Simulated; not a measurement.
**TaO3: single point with PBEsol**

TaO3:

```
Ta O
1.0
     3.96034    0.00000    0.00000
     0.00000    3.96034    0.00000
     0.00000    0.00000    3.96034
Ta O
1 3
Direct
  0.50000 0.50000 0.50000
  0.50000 0.00000 0.50000
  0.50000 0.50000 0.00000
  0.00000 0.50000 0.50000
```

The cell comes from a database or a generator and needn't be the stable form of this composition.

```yaml
Program: an electronic-structure code
Task: single point
Functional: PBEsol
Potentials_or_basis: all-electron LAPW, scalar-relativistic
Cutoff: 474 eV (chosen from the basis error)
Basis_error_allowed: 0.001 eV/atom
k_mesh: 7 × 7 × 7
Occupations: fermi-dirac, width 0.05 eV
Spin: no spin polarisation
```

| Quantity | Value |
| --- | --- |
| Pressure | -5.4 GPa |
| Band gap on the k mesh | none (metal or under the smearing width) |
| Loewdin charges | Ta +1.71; O -0.53 e |

Levels at points of the mesh, in eV from the Fermi level:
```
           k point  band 31  band 32  band 33  band 34  band 35  band 36  band 37  band 38  band 39  band 40
(0.00, 0.00, 0.00)    -0.60    -0.60    -0.40    -0.40    -0.40     2.98     2.98     2.98     6.88     7.45
```

It took 13 s on 2 threads of Arm Neoverse V2, with other jobs on the host, peak memory 0.46 GiB.

Caveat: an odd number of electrons without spin polarisation forces a metal; a magnetic or distorted state may lie lower. The run has no spin-orbit coupling, so splittings on Ta are missing.
